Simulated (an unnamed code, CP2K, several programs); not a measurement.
Energy against volume for MgIn₂N₂ (R-3m) from a database structure, at fixed shape and fractional coordinates, computed by several methods (PBE and r2SCAN, where shown, with plane waves in the unnamed code); the cell shown is that of r2SCAN. With free coordinates or axes held, a curve is too stiff, and on another method's shape its minimum isn't the method's own volume. The symmetry is R-3m (No. 166, trigonal); conventional cell a = 3.305 Å, c = 23.080 Å, 14.56 Å³ an atom. Mg is surrounded by 6 N at 2.31 Å; In is surrounded by 3 N at 2.22 Å and 1 In at 2.81 Å; N is surrounded by 3 In at 2.22 Å and 3 Mg at 2.31 Å. The values are computed, spin-unpolarised, and not measurements. Energies count from each curve's lowest point; fits are third-order Birch-Murnaghan.

```cif
data_structure
_symmetry_space_group_name_H-M 'R-3m:H'
_symmetry_Int_Tables_number 166
_cell_length_a 3.3052
_cell_length_b 3.3052
_cell_length_c 23.0805
_cell_angle_alpha 90.000
_cell_angle_beta 90.000
_cell_angle_gamma 120.000
_cell_volume 218.36
loop_
_atom_site_label
_atom_site_type_symbol
_atom_site_symmetry_multiplicity
_atom_site_Wyckoff_symbol
_atom_site_fract_x
_atom_site_fract_y
_atom_site_fract_z
_atom_site_occupancy
Mg1 Mg 3 a 0.00000 0.00000 0.00000 1
In1 In 6 c 0.66667 0.33333 0.77248 1
N1 N 6 c 0.33333 0.66667 0.94353 1
```

PBE, on the shape of its own relaxed cell:
```csv
V (Å³/atom),E (meV/atom)
14.083,20.81
14.533,4.91
14.982,0.00
15.432,4.42
15.881,16.65
```
V₀ = 14.98 Å³ an atom and B₀ = 110 GPa.

PBE/DZVP (CP2K), on the shape of the cell shown:
```
V (Å³/atom)  E (meV/atom)
     12.811        170.60
     13.684         51.79
     14.557          9.14
     15.431          0.00
     16.304         18.05
```
The points scatter about a smooth fit, so no fit is quoted.

r2SCAN, on the shape of its own relaxed cell:

| V (Å³/atom) | E (meV/atom) |
| --- | --- |
| 13.684 | 22.97 |
| 14.121 | 5.42 |
| 14.557 | 0.00 |
| 14.994 | 4.88 |
| 15.431 | 18.51 |

V₀ = 14.56 Å³ an atom and B₀ = 126 GPa.

light PBE (260 eV, its own mesh), on the shape of the cell shown:

| V (Å³/atom) | E (meV/atom) |
| --- | --- |
| 13.393 | 77.44 |
| 13.975 | 30.37 |
| 14.557 | 7.08 |
| 15.140 | 0.00 |
| 15.722 | 14.38 |
| 16.304 | 37.86 |

The points scatter about a smooth fit, as a low cutoff and a light mesh can make them, so no fit is quoted.

PBE/SZV (CP2K), on the shape of the cell shown:
```tsv
V (Å³/atom)	E (meV/atom)
12.811	292.83
13.684	133.56
14.557	54.41
15.431	12.32
16.304	0.00
```
This method gives a far smaller gap than DFT in a full basis, or none.
The lowest point is an end point, so the minimum isn't bracketed.

Spin-orbit coupling is left out.

Wall-clock times with 5 atoms in the input, where recorded: PBE single point in the unnamed code (11 runs), 0.65 to 4.4 s each; r2SCAN single point in the unnamed code (5 runs), 9.3 to 10 s each. They ran on 2 threads of Arm Neoverse V2. The times give a sense of scale. The hosts were shared, and the unnamed code was a development build.
